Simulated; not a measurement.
# MnGa4: tests of the settings, part 4 of 4

The task, for MnGa4: test the mixing step.

DFT r2SCAN, scalar-relativistic, plane waves, PAW. The steps go on from the part before.

## 6. Mixing step set to 0.8

Contents of input.yaml:

```yaml
crystal:
  lattice:
    - [-2.77186439, 2.77186439, 2.77186439]
    - [2.77186439, -2.77186439, 2.77186439]
    - [2.77186439, 2.77186439, -2.77186439]
  atoms:
    - { symbol: Mn, position: [0.0, 0.0, 0.0], spin: 1.26 }
    - { symbol: Ga, position: [0.0, 0.0, 0.5] }
    - { symbol: Ga, position: [0.0, 0.5, 0.0] }
    - { symbol: Ga, position: [0.5, 0.0, 0.0] }
    - { symbol: Ga, position: [0.5, 0.5, 0.5] }
basis:
  ecutwfc: 500
kpoints:
  mp_grid: { grid: [10, 10, 10] }
hamiltonian:
  xc: r2scan
scf:
  occupations: { method: gaussian, width: 0.1 }
  mixing: { beta: 0.8 }
  max_iter: 120
  lower_state_search: "off"
  initial_density: { chi_scale: 0, normalization: atom }
output:
  forces: true
  stress: true
  eigenvalues: true
  populations: true
magnetization:
  spin_polarized: true
```

Started as:

```
dft run input.yaml --threads 1 --pin off --max-ram 2560MiB --backend cpu --events-out ev --progress --plain --runs-dir out
```

Output:

```text
Warning: RAYON_NUM_THREADS=1 ignored (pool sized by the plan → 1); use --threads N
Engine: dft, aarch64-unknown-linux-gnu
Pseudopotentials: kind: paw
Pseudopotential: Mn, paw, valence charge 15, recommended cutoff 500 eV (meta_gga), Mn.paw
Pseudopotential: Ga, paw, valence charge 13, recommended cutoff 500 eV (meta_gga), Ga.paw
Functional definition: r2SCAN
  parameter k0 = 0.174
  parameter k1 = 0.065
  parameter a1 = 4.9479
  exchange = r2scan_x(k0 = k0, k1 = k1, a1 = a1)
  correlation = r2scan_c
Crystal: 5 atoms, lattice volume = 85.188 Å³
Basis set: ecut = 500 eV, 2171 PW (Γ), exchange–correlation on 144×144×144 points (64 copies of the dense FFT grid, shifted against one another)
Bands: 41, of which v1, the nominal top of the filled ones, is band 34 counted from 1 (33 counted from 0)
Symmetry: 48 space group operations
Space group: Im-3m (ITA 229), of the structure as read, at distance tolerance 4.4e-5 Å
Magnetic group: BNS 229.140 (UNI 1642), of the structure as read, at distance tolerance 4.4e-5 Å
k-points: 47 of 1000
Non-local potential: Mn, projectors of the file, l = 0: 3, l = 1: 2, l = 2: 3, l = 3: 1
Non-local potential: Ga, projectors of the file, l = 0: 2, l = 1: 2, l = 2: 3, l = 3: 1
PAW form: soft (Blöchl's): semilocal exchange-correlation on the pseudo side does not see the compensation charge
PAW frozen core: Mn, regenerated for the run's functional (the file was generated under x = pbe(κ = 0.804, μ = 0.2195149727645171), c = pbe(β = 0.06672455060314922))
PAW frozen core: Ga, regenerated for the run's functional (the file was generated under x = pbe(κ = 0.804, μ = 0.2195149727645171), c = pbe(β = 0.06672455060314922))
PAW one-centre angular grid: Mn, 590 points (default); XC on 160 Gauss nodes
PAW one-centre angular grid: Ga, 590 points (default); XC on 160 Gauss nodes
Initial density: superposition of atomic densities (neutral atoms: chi_scale 0, normalization atom)
Starting moments: Σ|m| = 1.26 μB on 1 of 5 sites
Initial wavefunctions: pseudopotential atomic-orbital guess
Functional: x = r2scan, c = r2scan; τ floored in thin density (d = 2e-4 eV/Å³)
SCF iter   1: F=-19035.684077 eV  HF=-19068.846972 eV  |F-HF|=3.32e1  |Δ(HF+E_count)|=         —  Δρ=9.37e-2 (↑6.69e-2 ↓9.37e-2)  dr2=3.71e1  dr2_τ=1.49e-1  dr2_m=1.55e-1  M=0.788 μB ∫|m|=1.007 μB  β_m=0.80  ethr=3.10e-3  ⟨swp⟩=5.8  Hψ=13513  notcnv=0  defer=1
preconditioner: auto → Kerker (q_TF=auto, 2.621 Å⁻¹)  [metal: Δε(μ)=0.022 eV  Ē_g=14.361 eV  σ=0.100 eV  W_gap=0.12  n_scr=18 (ndim 8)  ℏωp=30.9 eV  f_vac=0.000  D(μ)=2.51/eV (n_scr^D=18)]
spin=Collinear: Kerker preconditioning applied to the charge; magnetization (m = ρ↑ − ρ↓) channel mixes plain (no charge-response kernel on spin).
SCF iter   2: F=-18950.997867 eV  HF=-19082.434180 eV  |F-HF|=1.31e2  |Δ(HF+E_count)|=    1.36e1  Δρ=2.31e-1 (↑2.31e-1 ↓1.69e-1)  dr2=1.43e2  dr2_τ=4.82e-1  dr2_m=7.69e-1  M=0.109 μB ∫|m|=0.236 μB  β_m=0.80  ethr=3.10e-3  ⟨swp⟩=4.7  Hψ=10160  notcnv=0  defer=165  κ⁻¹=1.0e0(r=1)
SCF iter   3: F=-19063.271367 eV  HF=-19065.818751 eV  |F-HF|=2.55e0  |Δ(HF+E_count)|=    1.66e1  Δρ=2.11e-2 (↑2.11e-2 ↓1.75e-2)  dr2=3.16e0  dr2_τ=7.92e-2  dr2_m=7.50e-3  M=0.311 μB ∫|m|=0.434 μB  β_m=1.00  ethr=3.10e-3  ⟨swp⟩=4.1  Hψ=10063  notcnv=0  defer=207  κ⁻¹=3.2e-4(r=2)
SCF iter   4: F=-19065.417011 eV  HF=-19065.635014 eV  |F-HF|=2.18e-1  |Δ(HF+E_count)|=   1.84e-1  Δρ=1.52e-2 (↑1.52e-2 ↓1.07e-2)  dr2=3.14e-1  dr2_τ=2.81e-3  dr2_m=4.38e-2  M=0.465 μB ∫|m|=0.599 μB  β_m=1.00  ethr=3.10e-3  ⟨swp⟩=3.0  Hψ=8844  notcnv=0  defer=185  κ⁻¹=5.2e-5(r=3)
SCF iter   5: F=-19065.217760 eV  HF=-19065.605157 eV  |F-HF|=3.87e-1  |Δ(HF+E_count)|=   2.99e-2  Δρ=1.62e-2 (↑7.49e-3 ↓1.62e-2)  dr2=4.15e-1  dr2_τ=7.21e-4  dr2_m=1.81e-2  M=0.550 μB ∫|m|=0.734 μB  β_m=1.00  ethr=4.68e-4  ⟨swp⟩=3.0  Hψ=8409  notcnv=0  defer=180  κ⁻¹=2.4e-5(r=4)
SCF iter   6: F=-19065.455935 eV  HF=-19065.596288 eV  |F-HF|=1.40e-1  |Δ(HF+E_count)|=   8.87e-3  Δρ=1.21e-2 (↑1.21e-2 ↓2.19e-3)  dr2=1.58e-1  dr2_τ=5.21e-4  dr2_m=2.35e-2  M=0.644 μB ∫|m|=0.881 μB  β_m=1.00  ethr=4.68e-4  ⟨swp⟩=2.4  Hψ=7991  notcnv=0  defer=185  κ⁻¹=8.9e-6(r=5)
SCF iter   7: F=-19065.537888 eV  HF=-19065.604735 eV  |F-HF|=6.68e-2  |Δ(HF+E_count)|=   8.45e-3  Δρ=9.75e-3 (↑9.75e-3 ↓9.81e-4)  dr2=8.08e-2  dr2_τ=6.35e-4  dr2_m=1.97e-2  M=0.725 μB ∫|m|=1.016 μB  β_m=1.00  ethr=2.36e-4  ⟨swp⟩=1.8  Hψ=4920  notcnv=0  defer=187  κ⁻¹=2.2e-7(r=6)
SCF iter   8: F=-19065.594972 eV  HF=-19065.613823 eV  |F-HF|=1.89e-2  |Δ(HF+E_count)|=   9.09e-3  Δρ=6.65e-3 (↑1.49e-3 ↓6.65e-3)  dr2=2.71e-2  dr2_τ=2.24e-4  dr2_m=1.24e-2  M=0.782 μB ∫|m|=1.128 μB  β_m=1.00  ethr=1.21e-4  ⟨swp⟩=2.0  Hψ=4975  notcnv=0  defer=189  κ⁻¹=1.7e-7(r=7)
SCF iter   9: F=-19065.618537 eV  HF=-19065.621387 eV  |F-HF|=2.85e-3  |Δ(HF+E_count)|=   7.56e-3  Δρ=4.71e-3 (↑4.71e-3 ↓1.78e-3)  dr2=7.25e-3  dr2_τ=1.14e-4  dr2_m=8.10e-3  M=0.822 μB ∫|m|=1.224 μB  β_m=1.00  ethr=4.05e-5  ⟨swp⟩=2.0  Hψ=5081  notcnv=0  defer=189  κ⁻¹=1.8e-9(r=8)
SCF iter  10: F=-19065.625922 eV  HF=-19065.626852 eV  |F-HF|=9.30e-4  |Δ(HF+E_count)|=   5.47e-3  Δρ=3.54e-3 (↑3.54e-3 ↓1.42e-3)  dr2=3.48e-3  dr2_τ=7.54e-5  dr2_m=4.69e-3  M=0.841 μB ∫|m|=1.299 μB  β_m=3.20  ethr=1.08e-5  ⟨swp⟩=2.0  Hψ=4734  notcnv=0  defer=189
Mixer restart at iter 10: flushing history
spin-set hold released at iteration 10 (site moments contracting): the magnetisation degrees of freedom join the quasi-Newton model from the next iteration; the mixer history was flushed
SCF iter  11: F=-19065.582838 eV  HF=-19065.615997 eV  |F-HF|=3.32e-2  |Δ(HF+E_count)|=   1.09e-2  Δρ=6.36e-3 (↑6.36e-3 ↓1.19e-3)  dr2=5.57e-2  dr2_τ=2.36e-4  dr2_m=5.57e-3  M=0.849 μB ∫|m|=1.412 μB  β_m=3.20  ethr=5.19e-6  ⟨swp⟩=2.4  Hψ=7870  notcnv=0  defer=189  κ⁻¹=1.0e0(r=1)
SCF iter  12: F=-19065.631492 eV  HF=-19065.625363 eV  |F-HF|=6.13e-3  |Δ(HF+E_count)|=   9.37e-3  Δρ=7.85e-4 (↑3.63e-4 ↓7.85e-4)  dr2=4.24e-4  dr2_τ=1.80e-5  dr2_m=1.46e-4  M=0.850 μB ∫|m|=1.409 μB  β_m=3.20  ethr=5.19e-6  ⟨swp⟩=2.0  Hψ=7906  notcnv=0  defer=192  κ⁻¹=1.1e-2(r=2)
SCF iter  13: F=-19065.631454 eV  HF=-19065.631572 eV  |F-HF|=1.18e-4  |Δ(HF+E_count)|=   6.21e-3  Δρ=1.47e-3 (↑7.18e-4 ↓1.47e-3)  dr2=9.61e-4  dr2_τ=7.28e-6  dr2_m=9.14e-4  M=0.853 μB ∫|m|=1.419 μB  β_m=3.20  ethr=6.33e-7  ⟨swp⟩=2.1  Hψ=7577  notcnv=0  defer=193  κ⁻¹=1.7e-4(r=3)
SCF iter  14: F=-19065.633068 eV  HF=-19065.632783 eV  |F-HF|=2.85e-4  |Δ(HF+E_count)|=   1.21e-3  Δρ=4.40e-4 (↑4.40e-4 ↓4.21e-4)  dr2=3.01e-5  dr2_τ=1.94e-5  dr2_m=1.39e-4  M=0.867 μB ∫|m|=1.502 μB  β_m=3.20  ethr=6.33e-7  ⟨swp⟩=2.9  Hψ=7539  notcnv=0  defer=193  κ⁻¹=1.7e-4(r=4)
SCF iter  15: F=-19065.633121 eV  HF=-19065.633073 eV  |F-HF|=4.81e-5  |Δ(HF+E_count)|=   2.91e-4  Δρ=2.07e-4 (↑2.00e-4 ↓2.07e-4)  dr2=9.99e-6  dr2_τ=4.45e-7  dr2_m=3.06e-5  M=0.871 μB ∫|m|=1.549 μB  β_m=3.20  ethr=4.50e-8  ⟨swp⟩=3.0  Hψ=7689  notcnv=0  defer=194  κ⁻¹=4.4e-5(r=5)
SCF iter  16: F=-19065.633112 eV  HF=-19065.633067 eV  |F-HF|=4.48e-5  |Δ(HF+E_count)|=   6.06e-6  Δρ=2.44e-4 (↑1.95e-4 ↓2.44e-4)  dr2=6.45e-6  dr2_τ=5.44e-7  dr2_m=3.70e-5  M=0.870 μB ∫|m|=1.554 μB  β_m=3.20  ethr=1.49e-8  ⟨swp⟩=3.0  Hψ=7441  notcnv=0  defer=194  κ⁻¹=2.9e-5(r=6)
SCF iter  17: F=-19065.633137 eV  HF=-19065.633127 eV  |F-HF|=1.01e-5  |Δ(HF+E_count)|=   5.97e-5  Δρ=2.15e-4 (↑1.30e-4 ↓2.15e-4)  dr2=1.18e-5  dr2_τ=2.08e-7  dr2_m=2.28e-5  M=0.869 μB ∫|m|=1.546 μB  β_m=3.20  ethr=9.63e-9  ⟨swp⟩=2.6  Hψ=6952  notcnv=0  defer=194  κ⁻¹=1.2e-5(r=7)
SCF iter  18: F=-19065.633165 eV  HF=-19065.633163 eV  |F-HF|=2.32e-6  |Δ(HF+E_count)|=   3.61e-5  Δρ=4.79e-5 (↑2.79e-5 ↓4.79e-5)  dr2=1.62e-6  dr2_τ=4.48e-8  dr2_m=9.13e-7  M=0.868 μB ∫|m|=1.534 μB  β_m=3.20  ethr=9.63e-9  ⟨swp⟩=2.8  Hψ=7017  notcnv=0  defer=194  κ⁻¹=5.8e-6(r=8)
SCF iter  19: F=-19065.633168 eV  HF=-19065.633167 eV  |F-HF|=6.69e-7  |Δ(HF+E_count)|=   4.24e-6  Δρ=3.26e-5 (↑2.83e-5 ↓3.26e-5)  dr2=7.91e-8  dr2_τ=1.01e-8  dr2_m=6.98e-7  M=0.867 μB ∫|m|=1.527 μB  β_m=3.20  ethr=1.49e-10  ⟨swp⟩=9.3  Hψ=21874  notcnv=0  κ⁻¹=3.4e-6(r=8)
SCF iter  20: F=-19065.633168 eV  HF=-19065.633168 eV  |F-HF|=2.13e-7  |Δ(HF+E_count)|=   2.79e-7  Δρ=2.80e-5 (↑1.33e-5 ↓2.80e-5)  dr2=3.51e-7  dr2_τ=4.97e-9  dr2_m=3.12e-7  M=0.867 μB ∫|m|=1.527 μB  β_m=3.20  ethr=1.18e-10  ⟨swp⟩=5.0  Hψ=15856  notcnv=0  κ⁻¹=1.9e-5(r=8)
SCF iter  21: F=-19065.633168 eV  HF=-19065.633168 eV  |F-HF|=1.40e-7  |Δ(HF+E_count)|=   8.21e-7  Δρ=1.86e-5 (↑4.74e-6 ↓1.86e-5)  dr2=2.65e-7  dr2_τ=2.14e-9  dr2_m=9.90e-8  M=0.867 μB ∫|m|=1.528 μB  β_m=3.20  ethr=1.18e-10  ⟨swp⟩=2.9  Hψ=7063  notcnv=0  κ⁻¹=1.3e-5(r=8)
SCF iter  22: F=-19065.633169 eV  HF=-19065.633169 eV  |F-HF|=1.14e-8  |Δ(HF+E_count)|=   1.49e-7  Δρ=2.48e-6 (↑2.48e-6 ↓2.01e-6)  dr2=2.82e-9  dr2_τ=1.47e-10  dr2_m=3.29e-9  M=0.867 μB ∫|m|=1.529 μB  ethr=1.18e-10  ⟨swp⟩=3.0  Hψ=15389  notcnv=0
SCF 1 converged in 22 iterations: F = -19065.633169 eV  dr2 = 2.82e-9
this state was not tested for a lower state beside it, because the mixer in use, unlike msr1, does not test its closes by its own steps (another_mixer; see scf.mixing.algorithm and scf.lower_state_search)
SCF converged after 22 iterations
Magnetization: 0.8674 μB (33.9337 up, 33.0663 down)
Absolute magnetization: 1.5219 μB (∫|ρ↑−ρ↓|, with the PAW one-centre terms)
Spin contamination: 0.1528 ħ² per cell (⟨S²⟩ above its minimum at these occupations)
Per-site moments (μB) at R_I (Å): [(1.1446156735334585, 0.990208303254001), (-0.032267024538532675, 0.990208303254001), (-0.03226702453853299, 0.990208303254001), (-0.032267024538533105, 0.990208303254001), (-0.032267024538532925, 0.990208303254001)]
Free energy (F): -19065.633169 eV
Harris-Foulkes:  -19065.633169 eV  (|F-HF|=1.14e-8)
Internal energy: -19065.625395 eV  (E = F + TS)
E sigma→0 (E₀):  -19065.629282 eV
Entropy (-TS):   -0.007774 eV (-1.555 meV/atom)
Fermi energy:    11.010269 eV
--- Per-component energies (eV) ---
  E_band       = -419.865016
  E_kinetic    = 772.120388
  E_local      = -9722.493512  (includes V_loc(G=0)·N_el)
  E_nonlocal   = 1938.438272
  E_hartree    = 4483.472757
  E_xc         = -363.174278
  E_vxc        = -406.042317  (∫ρ·V_xc dr)
  E_paw        = -9313.311603  (= ΣΔE_a)
  E_vpaw       = -1993.338121  (= ΣTr[D̂ρ^β])
  E_aug_tail   = -0.000143  (compensation charges beyond the density's cutoff)
  E_vtau       = 24.504233  (kinetic-family band-sum trace: ∫τ·v_τ [+ j·A + Jᵃ·Aᵃ] dr)
  E_ewald      = -6857.781953
  E_core_change = -2.895323  (= ΣΔE_core)
  E_smearing   = -0.007774  (= −TS)
  E_closure    = -0.000000  (closes the sum)
  Σ components = -19065.633169   (vs F -19065.633169, Δ=0.00e0)
--- Forces (eV/Å), atoms counted from 1 ---
  atom   1  Mn    -0.00000000     0.00000000     0.00000000
  atom   2  Ga     0.00000000    -0.00000000    -0.00000000
  atom   3  Ga     0.00000000    -0.00000000    -0.00000000
  atom   4  Ga     0.00000000    -0.00000000    -0.00000000
  atom   5  Ga     0.00000000    -0.00000000    -0.00000000
  max |Σ_I F_I| component: 2.52e-29 eV/Å
--- Stress (GPa, compression-positive) ---
        0.174884      -0.000000       0.000000
        0.000000       0.174884      -0.000000
       -0.000000       0.000000       0.174884
  P = ⅓ Tr σ = 0.1749 GPa (1.749 kbar)
--- Band table (eV; the first three rows and the last of 94) ---
  k-point 0 ↑: bands = ["-71.9155", "-39.4324", "-39.4324", "-39.4324", "-4.7184", "-4.7184", "-4.6212", "-4.6111", "-4.6111", "-4.5433", "-4.5433", "-4.5433", "-4.3770", "-4.3770", "-4.3770", "-4.3674", "-4.3674", "-4.3674", "-4.2359", "-4.2359", "-4.2359", "-4.0844", "-4.0844", "-4.0844", "-0.4255", "6.8655", "6.8655", "6.8655", "8.9859", "8.9859", "9.0650", "9.0650", "9.0650", "9.9745", "9.9745", "9.9745", "12.4634", "12.4634", "12.4634", "14.9427", "15.7539"]
  k-point 1 ↑: bands = ["-71.9155", "-39.4326", "-39.4325", "-39.4324", "-4.7127", "-4.7059", "-4.6119", "-4.6037", "-4.6011", "-4.5461", "-4.5341", "-4.5338", "-4.3809", "-4.3769", "-4.3745", "-4.3731", "-4.3669", "-4.3667", "-4.2423", "-4.2387", "-4.2382", "-4.1020", "-4.0933", "-4.0925", "-0.3230", "6.5154", "6.6737", "6.7914", "8.7222", "8.8616", "8.8824", "9.0296", "9.0918", "10.0926", "10.2091", "10.2519", "12.5726", "12.7372", "12.7595", "15.2977", "15.9861"]
  k-point 2 ↑: bands = ["-71.9154", "-39.4329", "-39.4327", "-39.4324", "-4.6965", "-4.6695", "-4.5891", "-4.5820", "-4.5702", "-4.5542", "-4.5080", "-4.5071", "-4.3925", "-4.3902", "-4.3804", "-4.3736", "-4.3611", "-4.3587", "-4.2619", "-4.2468", "-4.2447", "-4.1522", "-4.1187", "-4.1155", "-0.0157", "5.5786", "6.2800", "6.6144", "8.1894", "8.7159", "8.7633", "8.9443", "8.9995", "10.4644", "10.5902", "10.7962", "13.0005", "13.1677", "13.5002", "16.2149", "16.4744"]
  k-point 46 ↓: bands = ["-70.2710", "-37.7976", "-37.7976", "-37.7976", "-4.6860", "-4.6860", "-4.6860", "-4.5697", "-4.5697", "-4.5697", "-4.4364", "-4.4364", "-4.4364", "-4.3866", "-4.3866", "-4.3866", "-4.3480", "-4.3480", "-4.3480", "-4.2587", "-4.2587", "-4.2120", "-4.0812", "-4.0812", "3.8809", "3.8809", "3.8809", "5.2133", "6.0822", "6.0822", "8.8846", "8.8846", "8.8846", "12.3714", "12.3714", "13.9185", "15.0412", "15.0412", "15.0412", "18.3913", "18.3913"]
--- Löwdin populations: 5 sites ---
  site symbol       q [e]    m [muB]
     0     Mn     14.5264     1.2135
     1     Ga     13.0842    -0.0826
     2     Ga     13.0842    -0.0826
     3     Ga     13.0842    -0.0826
     4     Ga     13.0842    -0.0826
  spilling = 0.002039 (of n_electrons = 67.000000)
```

It took 2 min on 1 thread of Arm Neoverse V1, shared host; peak memory 0.77 GiB.

Result: -3813.1259 eV/atom at zero smearing, pressure 0.17 GPa and no gap on the mesh. Site moments in spheres: Mn +1.14 μB; cell moment 0.87 μB. The log warns that the state wasn't tested for a lower one.

## 7. What the mixing step changes

Each run starts from the atoms' densities, without the program's better default start.

| mixing step | converged | SCF cycles | energy above the lowest (meV/atom) | CPU time |
| --- | --- | --- | --- | --- |
| 0.05 | yes | 34 | 0.00 | 3 min |
| 0.2 | yes | 25 | 0.00 | 2.1 min |
| 0.6 | yes | 22 | 0.00 | 1.9 min |
| 0.8 | yes | 22 | 0.00 | 2 min |

Times: CPU seconds on a shared machine, a rough guide.

Residual dr2 (eV) at cycles 1, 3, 5 and 9:

| mixing step | 1 | 3 | 5 | 9 |
| --- | --- | --- | --- | --- |
| 0.05 | 3.7e+01 | 2.7e+00 | 4.1e-01 | 8.1e-01 |
| 0.2 | 3.7e+01 | 2.7e+00 | 7.7e-01 | 2.9e-03 |
| 0.6 | 3.7e+01 | 3.9e+00 | 2.3e-01 | 4.9e-03 |
| 0.8 | 3.7e+01 | 3.2e+00 | 4.1e-01 | 7.3e-03 |

These runs hit the time limit and are left out: 0.02.

## 8. What came out

The summary covers parts 1 to 4.

```
                  quantity                value
fewest cycles, mixing step  22 with 0.6 and 0.8
```

In words: For the mixing step, the fewest cycles, 22, come with 0.6 and 0.8; the most, 34, with 0.05. All converged runs end on the same energy: here the setting changes the path, not the answer. The magnetic state reached may not be the lowest one.
